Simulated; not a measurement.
**SnHI₃: a spread of methods and bases**

How do the results and run time of SnHI₃ respond when the settings are drawn wide?

Method: the settings change from run to run; program: unnamed code, Gaussian basis.

## 1. The relaxed structure

The geometry comes from an earlier relaxation with PBE0-D4 in a triple-zeta def2 set; it is a stationary point. I, Sn take a core potential in def2 sets; no spin-orbit term is included.

SMILES `[I][SnH]([I])[I]`, 5 atoms, charge 0, spin multiplicity 1.

Atoms are counted from 1 here; the program's logs count them from 0.

Bond lengths: I1–Sn2 2.665 Å, Sn2–I3 2.665 Å, Sn2–I4 2.665 Å, Sn2–H5 1.701 Å. Angles: I1–Sn2–I3 109.0°, I1–Sn2–I4 109.0°, I1–Sn2–H5 109.9°, I3–Sn2–I4 109.0°, I3–Sn2–H5 109.9°, I4–Sn2–H5 109.9°.

Geometry (Å):

```xyz
5
HI3Sn
I    -1.4680   -0.0169    2.1336
Sn    0.1421    0.1402    0.0157
I     1.4707   -2.1564   -0.2366
I    -1.3332    0.5335   -2.1687
H     1.2384    1.4260    0.2146
```

## 2. MP2/def2-TZVPP

Set apart from the defaults: correlated electrons set to outside_noble_gas.

in.yaml

```yaml
crystal:
  periodic: [false, false, false]
  atoms:
    - {symbol: I, position_ang: [-1.468048, -0.016854, 2.133603]}
    - {symbol: Sn, position_ang: [0.142086, 0.140197, 0.015662]}
    - {symbol: I, position_ang: [1.470670, -2.156357, -0.236588]}
    - {symbol: I, position_ang: [-1.333227, 0.533453, -2.168747]}
    - {symbol: H, position_ang: [1.238419, 1.425961, 0.214571]}
basis:
  gaussian: {orbitals: def2-TZVPP}
hamiltonian: {xc: {name: HF}}
correlation: {method: mp2, electrons: outside_noble_gas}
```

Command:

```
dft run in.yaml --threads 4 --pin off --events-out ev --progress --plain --max-ram 11315MiB
```

The program printed:

```text
Functional definition: HF
  name "HF"
  cite "Fock, Z. Phys. 61, 126 (1930) doi:10.1007/BF01340294"
  parent pbe
  exchange = exact_x
  correlation = 0
1991 factors; integrals over basis functions are off by at most 1.2e-3 eV
mean field evaluation 1: about -30041.6049 eV, gradient 2.0e1 eV
mean field evaluation 2: about -30041.6813 eV, gradient 2.0e1 eV
mean field evaluation 4: about -30043.0694 eV, gradient 2.4e0 eV
mean field evaluation 8: about -30043.0987 eV, gradient 3.1e-1 eV
mean field evaluation 16: about -30043.0993 eV, gradient 2.0e-6 eV
mean field -30043.09932005 eV, -1104.0635360678 hartree, gradient 2.0e-6 eV, S^2 0.000000; 0 other end points of the search recorded, 0 dependent functions left out
36 core orbitals not correlated: weight in the atoms' cores, before any rotation towards them, 0.999 or more for the frozen orbitals, at most 0.001 for the correlated occupied ones
reference -30043.09932005 eV, -1104.0635360678 hartree; 13, 13 occupied and 165, 165 virtual orbitals, 1991 factors
second order -13.70358073 eV of doubles, -0.00000000 eV of singles
Total energy: -30056.80290078 eV, -1104.5671333709 hartree
```

Wall time 4.4 s (4 threads of Arm Neoverse V2, shared host); peak memory 0.73 GiB.

## 3. B97/ANO-RCC-VTZP

Options: unrestricted orbitals, atoms shaken by 0.15 Å.

in.yaml

```yaml
crystal:
  periodic: [false, false, false]
  atoms:
    - {symbol: I, position_ang: [-1.559392, -0.112542, 2.143263]}
    - {symbol: Sn, position_ang: [0.200459, 0.039205, -0.068516]}
    - {symbol: I, position_ang: [1.381494, -1.998588, -0.220976]}
    - {symbol: I, position_ang: [-1.310909, 0.594842, -2.117031]}
    - {symbol: H, position_ang: [1.270968, 1.366156, 0.461298]}
basis:
  gaussian: {orbitals: ANO-RCC-VTZP}
magnetization: {spin_polarized: true, initial_magnetization: 0}
hamiltonian: {xc: {name: B97}}
output: {forces: true}
```

The command is unchanged.

The program printed:

```text
Functional definition: B97
  name "B97"
  cite "Becke, J. Chem. Phys. 107, 8554 (1997) doi:10.1063/1.475007"
  parameter cx = 0.1943
  parameter cx0 = 0.8094
  parameter cx1 = 0.5073
  parameter cx2 = 0.7481
  parameter css0 = 0.1737
  parameter css1 = 2.3487
  parameter css2 = -2.4868
  parameter cos0 = 0.9454
  parameter cos1 = 0.7471
  parameter cos2 = -4.5961
  exchange = spin_sum(e_x_unif_s*poly(b97_u_x, cx0, cx1, cx2)) + cx*exact_x
  correlation = spin_sum(e_c_pw_same_spin*poly(b97_u_same, css0, css1, css2))
      + integral(e_c_pw_opposite_spin*poly(b97_u_opposite, cos0, cos1, cos2))
2357 factors; integrals over basis functions are off by at most 5.7e-4 eV
mean field evaluation 1: about -748954.0337 eV, gradient 1.2e1 eV
mean field evaluation 2: about -748953.9850 eV, gradient 1.4e1 eV
mean field evaluation 4: about -748954.6786 eV, gradient 1.2e0 eV
mean field evaluation 8: about -748954.7016 eV, gradient 4.1e-2 eV
mean field -748954.70160405 eV, -27523.5776242189 hartree, gradient 8.6e-5 eV, S^2 0.000000; 0 other end points of the search recorded, 0 dependent functions left out
the calculation of the forces begins
reference -748954.70164739 eV, -27523.5776258116 hartree; 105, 105 occupied and 181, 181 virtual orbitals, 2357 factors
Total energy: -748954.70164739 eV, -27523.5776258116 hartree
Relativity: scalar
Atom 0 at    -1.559392    -0.112542     2.143263 Å, force     0.388178     0.021694    -0.531763 eV/Å
Atom 1 at     0.200459     0.039205    -0.068516 Å, force    -2.304419     5.376655     2.331347 eV/Å
Atom 2 at     1.381494    -1.998588    -0.220976 Å, force     2.940654    -5.103063    -0.498079 eV/Å
Atom 3 at    -1.310909     0.594842    -2.117031 Å, force    -0.488570     0.252791    -0.841587 eV/Å
Atom 4 at     1.270968     1.366156     0.461298 Å, force    -0.535844    -0.548076    -0.459918 eV/Å
Dipole moment:     0.414342    -0.085791    -0.299843 e Å
```

Run time: 1.9 min. Hardware: 4 threads of Arm Neoverse V2, shared host; peak memory 2.9 GiB.

Largest force 6.297 eV/Å, dipole 2.49 D, ⟨S²⟩ 0.000.

## 4. RPBE/STO-3G

Set apart from the defaults: a grid of angular degree 23, D4 dispersion.

in.yaml

```yaml
crystal:
  periodic: [false, false, false]
  atoms:
    - {symbol: I, position_ang: [-1.468048, -0.016854, 2.133603]}
    - {symbol: Sn, position_ang: [0.142086, 0.140197, 0.015662]}
    - {symbol: I, position_ang: [1.470670, -2.156357, -0.236588]}
    - {symbol: I, position_ang: [-1.333227, 0.533453, -2.168747]}
    - {symbol: H, position_ang: [1.238419, 1.425961, 0.214571]}
basis:
  gaussian: {orbitals: STO-3G, final_grid: {core_spheres: 8, valence_spheres: 7, degree: 23}}
hamiltonian: {xc: {name: RPBE}, dispersion: d4}
output: {forces: true}
```

Launched as before.

The program printed, cut to the lines that bear on the results:

```text
Functional definition: RPBE
  name "RPBE"
  cite "Hammer, Hansen & Nørskov, Phys. Rev. B 59, 7413 (1999) doi:10.1103/PhysRevB.59.7413"
  cite "Perdew, Burke & Ernzerhof, Phys. Rev. Lett. 77, 3865 (1996) doi:10.1103/PhysRevLett.77.3865"
[...]
1422 factors; their error is unknown
[...]
mean field -721743.93361233 eV, -26523.6003446440 hartree, gradient 3.1e-5 eV, S^2 0.000000; 0 other end points of the search recorded, 0 dependent functions left out
[...]
reference -721743.93364677 eV, -26523.6003459096 hartree; 105, 105 occupied and 4, 4 virtual orbitals, 1422 factors
Total energy: -721744.53516805 eV, -26523.6224514090 hartree
Atom 0 at    -1.468048    -0.016854     2.133603 Å, force    -0.188947     0.011246     0.289869 eV/Å
Atom 1 at     0.142086     0.140197     0.015662 Å, force     0.663946     0.778138     0.119991 eV/Å
Atom 2 at     1.470670    -2.156357    -0.236588 Å, force     0.206565    -0.276754    -0.028491 eV/Å
Atom 3 at    -1.333227     0.533453    -2.168747 Å, force    -0.171346     0.085668    -0.289001 eV/Å
Atom 4 at     1.238419     1.425961     0.214571 Å, force    -0.510219    -0.598298    -0.092369 eV/Å
Dipole moment:     0.250810     0.294124     0.045490 e Å
```

It took 0.75 s on 4 threads of Arm Neoverse V2, shared host.

Largest force 1.030 eV/Å, dipole 1.87 D.

## 5. BLYP/def2-SVP

Set apart from the defaults: charge +1, multiplicity 2, D3(BJ) with three-body dispersion, the search for lower states set to off.

Changes to in.yaml since step 4:

```diff
@@ -9,4 +9,6 @@
 basis:
-  gaussian: {orbitals: STO-3G, final_grid: {core_spheres: 8, valence_spheres: 7, degree: 23}}
-hamiltonian: {xc: {name: RPBE}, dispersion: d4}
-output: {forces: true}
+  gaussian: {orbitals: def2-SVP}
+total_charge: 1
+magnetization: {spin_polarized: true, initial_magnetization: 1}
+hamiltonian: {xc: {name: BLYP}, dispersion: d3bjatm}
+scf: {lower_state_search: off}
```

Launched as before.

The program printed, cut to the lines that bear on the results:

```text
Functional definition: BLYP
  name "BLYP"
  cite "Becke, Phys. Rev. A 38, 3098 (1988) doi:10.1103/PhysRevA.38.3098"
  cite "Lee, Yang & Parr, Phys. Rev. B 37, 785 (1988) doi:10.1103/PhysRevB.37.785"
[...]
1297 factors; their error is unknown
[...]
mean field -30138.63260538 eV, -1107.5743195488 hartree, gradient 8.0e-6 eV, S^2 0.751028; 0 other end points of the search recorded, 0 dependent functions left out
reference -30138.63295333 eV, -1107.5743323358 hartree; 49, 48 occupied and 60, 61 virtual orbitals, 1297 factors
Total energy: -30139.22204483 eV, -1107.5959810491 hartree
Checks for a lower state left out: stability, starts, cluster_reference, orbital_swaps, neighbouring_geometries, increment
```

Run time: 1.4 s. Hardware: 4 threads of Arm Neoverse V2, shared host.

⟨S²⟩ 0.751.

## 6. PBE0/STO-3G

This run has atoms shaken by 0.08 Å.

in.yaml

```yaml
crystal:
  periodic: [false, false, false]
  atoms:
    - {symbol: I, position_ang: [-1.468224, -0.023246, 2.167044]}
    - {symbol: Sn, position_ang: [0.102742, 0.186039, -0.011332]}
    - {symbol: I, position_ang: [1.560695, -2.120288, -0.331837]}
    - {symbol: I, position_ang: [-1.284239, 0.754890, -1.976277]}
    - {symbol: H, position_ang: [1.251026, 1.402061, 0.202376]}
basis:
  gaussian: {orbitals: STO-3G}
hamiltonian: {xc: {name: PBE0}}
output: {forces: true}
```

The command is unchanged.

The program printed, cut to the lines that bear on the results:

```text
Functional definition: PBE0
  name "PBE0"
  cite "Adamo & Barone, J. Chem. Phys. 110, 6158 (1999) doi:10.1063/1.478522"
  cite "Perdew, Burke & Ernzerhof, Phys. Rev. Lett. 77, 3865 (1996) doi:10.1103/PhysRevLett.77.3865"
  parent pbe
[...]
1222 factors; integrals over basis functions are off by at most 2.8e-5 eV
[...]
mean field -721741.45088391 eV, -26523.5091060575 hartree, gradient 1.9e-5 eV, S^2 0.000000; 0 other end points of the search recorded, 0 dependent functions left out
[...]
reference -721741.45089964 eV, -26523.5091066354 hartree; 105, 105 occupied and 4, 4 virtual orbitals, 1222 factors
Total energy: -721741.45089964 eV, -26523.5091066354 hartree
Atom 0 at    -1.468224    -0.023246     2.167044 Å, force     0.204302    -0.004785    -0.116141 eV/Å
Atom 1 at     0.102742     0.186039    -0.011332 Å, force     2.694689    -0.803672     2.777081 eV/Å
Atom 2 at     1.560695    -2.120288    -0.331837 Å, force    -0.485442     0.636013     0.080863 eV/Å
Atom 3 at    -1.284239     0.754890    -1.976277 Å, force    -1.893753     0.696309    -2.784202 eV/Å
Atom 4 at     1.251026     1.402061     0.202376 Å, force    -0.519796    -0.523865     0.042400 eV/Å
Dipole moment:     0.134865     0.348329    -0.076053 e Å
```

It took 2.8 s on 4 threads of Arm Neoverse V2, shared host; peak memory 0.5 GiB.

Largest force 3.952 eV/Å, dipole 1.83 D.

## 7. B2PLYP/def2-mTZVPP

Options: multiplicity 3.

in.yaml

```yaml
crystal:
  periodic: [false, false, false]
  atoms:
    - {symbol: I, position_ang: [-1.468048, -0.016854, 2.133603]}
    - {symbol: Sn, position_ang: [0.142086, 0.140197, 0.015662]}
    - {symbol: I, position_ang: [1.470670, -2.156357, -0.236588]}
    - {symbol: I, position_ang: [-1.333227, 0.533453, -2.168747]}
    - {symbol: H, position_ang: [1.238419, 1.425961, 0.214571]}
basis:
  gaussian: {orbitals: def2-mTZVPP}
magnetization: {spin_polarized: true, initial_magnetization: 2}
hamiltonian: {xc: {name: B2PLYP}}
output: {forces: true}
```

Same command.

The program printed, cut to the lines that bear on the results:

```text
Functional definition: B2PLYP
  name "B2PLYP"
  cite "Grimme, J. Chem. Phys. 124, 034108 (2006) doi:10.1063/1.2148954"
  cite "Becke, Phys. Rev. A 38, 3098 (1988) doi:10.1103/PhysRevA.38.3098"
  cite "Lee, Yang & Parr, Phys. Rev. B 37, 785 (1988) doi:10.1103/PhysRevB.37.785"
[...]
1479 factors; integrals over basis functions are off by at most 8.5e-4 eV
[...]
mean field -30108.58633666 eV, -1106.4701395394 hartree, gradient 1.5e-6 eV, S^2 2.017562; 6 other end points of the search recorded, 0 dependent functions left out
16 core orbitals not correlated: weight in the atoms' cores, before any rotation towards them, 1.000 or more for the frozen orbitals, at most 0.000 for the correlated occupied ones
reference -30108.58650545 eV, -1106.4701457425 hartree; 34, 32 occupied and 99, 101 virtual orbitals, 1479 factors
second order -20.61750793 eV of doubles, -0.00000000 eV of singles
[...]
Total energy: -30114.15323259 eV, -1106.6747191917 hartree
Atom 0 at    -1.468048    -0.016854     2.133603 Å, force    -1.673963     0.003746     2.135952 eV/Å
Atom 1 at     0.142086     0.140197     0.015662 Å, force     1.719407     0.192216     0.080139 eV/Å
Atom 2 at     1.470670    -2.156357    -0.236588 Å, force     0.983265    -1.280026    -0.133039 eV/Å
Atom 3 at    -1.333227     0.533453    -2.168747 Å, force    -1.540200     0.554159    -2.166871 eV/Å
Atom 4 at     1.238419     1.425961     0.214571 Å, force     0.511492     0.529905     0.083818 eV/Å
Dipole moment:    -0.274367     0.321452     0.031936 e Å
```

Run time: 53 s. Hardware: 4 threads of Arm Neoverse V2, shared host; peak memory 0.99 GiB.

Largest force 2.716 eV/Å, dipole 2.04 D, ⟨S²⟩ 2.018.

## 8. r2SCANh/ANO-RCC-VTZP

Options: coordinates scaled by 0.92, a point charge of 1.00 e beside it.

in.yaml

```yaml
crystal:
  periodic: [false, false, false]
  atoms:
    - {symbol: I, position_ang: [-1.350604, -0.015506, 1.962915]}
    - {symbol: Sn, position_ang: [0.130719, 0.128981, 0.014409]}
    - {symbol: I, position_ang: [1.353016, -1.983848, -0.217661]}
    - {symbol: I, position_ang: [-1.226569, 0.490777, -1.995247]}
    - {symbol: H, position_ang: [1.139346, 1.311884, 0.197405]}
basis:
  gaussian: {orbitals: ANO-RCC-VTZP, point_charges: [{charge: 1.00, position_ang: [4.550, -0.432, -0.698]}]}
hamiltonian: {xc: {name: r2SCANh}}
```

Same command.

The program printed, cut to the lines that bear on the results:

```text
Functional definition: r2SCANh
  name "r2SCANh"
  cite "Bursch, Neugebauer, Ehlert & Grimme, J. Chem. Phys. 156, 134105 (2022) doi:10.1063/5.0086040"
  cite "Furness, Kaplan, Ning, Perdew & Sun, J. Phys. Chem. Lett. 11, 8208 (2020) doi:10.1021/acs.jpclett.0c02405"
  cite "Furness, Kaplan, Ning, Perdew & Sun, J. Phys. Chem. Lett. 11, 9248 (2020) doi:10.1021/acs.jpclett.0c03077"
  parent r2scan
[...]
2355 factors; integrals over basis functions are off by at most 1.0e-3 eV
[...]
mean field -748968.28001865 eV, -27524.0766217517 hartree, gradient 5.8e-5 eV, S^2 0.000000; 0 other end points of the search recorded, 0 dependent functions left out
reference -748968.28004140 eV, -27524.0766225877 hartree; 105, 105 occupied and 181, 181 virtual orbitals, 2355 factors
Total energy: -748968.28004140 eV, -27524.0766225877 hartree
Relativity: scalar
```

It took 48 s on 4 threads of Arm Neoverse V2, shared host; peak memory 1.9 GiB.

## 9. revPBE0/def2-mTZVP

Set apart from the defaults: D3(BJ) dispersion.

in.yaml

```yaml
crystal:
  periodic: [false, false, false]
  atoms:
    - {symbol: I, position_ang: [-1.468048, -0.016854, 2.133603]}
    - {symbol: Sn, position_ang: [0.142086, 0.140197, 0.015662]}
    - {symbol: I, position_ang: [1.470670, -2.156357, -0.236588]}
    - {symbol: I, position_ang: [-1.333227, 0.533453, -2.168747]}
    - {symbol: H, position_ang: [1.238419, 1.425961, 0.214571]}
basis:
  gaussian: {orbitals: def2-mTZVP}
hamiltonian: {xc: {name: revPBE0}, dispersion: d3bj}
```

Launched as before.

The program printed:

```text
Functional definition: revPBE0
  name "revPBE0"
  cite "Zhang & Yang, Phys. Rev. Lett. 80, 890 (1998) doi:10.1103/PhysRevLett.80.890"
  cite "Adamo & Barone, J. Chem. Phys. 110, 6158 (1999) doi:10.1063/1.478522"
  cite "Perdew, Burke & Ernzerhof, Phys. Rev. Lett. 77, 3865 (1996) doi:10.1103/PhysRevLett.77.3865"
  parameter a = 0.25
  parameter kappa = 1.245
  parameter beta = 0.06672455060314922
  exchange = (1 - a)*pbe_x(kappa = kappa, mu = beta*pi^2/3) + a*exact_x
  correlation = pbe_c(beta = beta)
1469 factors; integrals over basis functions are off by at most 2.5e-4 eV
mean field evaluation 1: about -30151.9976 eV, gradient 1.4e1 eV
mean field evaluation 2: about -30151.7874 eV, gradient 1.8e1 eV
mean field evaluation 4: about -30152.4901 eV, gradient 7.1e-1 eV
mean field evaluation 8: about -30152.5568 eV, gradient 3.3e-2 eV
mean field -30152.55683571 eV, -1108.0860255753 hartree, gradient 2.5e-5 eV, S^2 0.000000; 0 other end points of the search recorded, 0 dependent functions left out
reference -30152.55687257 eV, -1108.0860269300 hartree; 49, 49 occupied and 98, 98 virtual orbitals, 1469 factors
Total energy: -30153.01930289 eV, -1108.1030209306 hartree
```

Wall time 2.5 s (4 threads of Arm Neoverse V2, shared host); peak memory 0.47 GiB.

## 10. All runs side by side

```tsv
level	charge	multiplicity	geometry	functions	energy (eV)	time
MP2/def2-TZVPP	0	1	relaxed	214	-30056.803	4.4 s
B97/ANO-RCC-VTZP	0	1	shaken	286	-748954.702	1.9 min
RPBE/STO-3G	0	1	relaxed	109	-721744.535	0.75 s
BLYP/def2-SVP	1	2	relaxed	109	-30139.222	1.4 s
PBE0/STO-3G	0	1	shaken	109	-721741.451	2.8 s
B2PLYP/def2-mTZVPP	0	3	relaxed	149	-30114.153	53 s
r2SCANh/ANO-RCC-VTZP	0	1	scaled, point charge	286	-748968.280	48 s
revPBE0/def2-mTZVP	0	1	relaxed	147	-30153.019	2.5 s
```

## 11. Summary of results

| quantity | value |
| --- | --- |
| runs | 8 |
| quickest | RPBE/STO-3G, 0.75 s |
| slowest | B97/ANO-RCC-VTZP, 1.9 min |
| spread of total energies, same state and geometry | 691687.7 eV |

**Reading.** B97/ANO-RCC-VTZP took 150 times as long as RPBE/STO-3G. The jobs differ in tasks and options as well as level. The totals spread over 691688 eV; they can't be compared across methods or bases. At the PBE0-D4/def2-TZVP geometry and in the same state, the sound runs without point charges leave forces up to 1.03 eV/Å (RPBE/STO-3G), against 6.3 eV/Å where the atoms were moved.
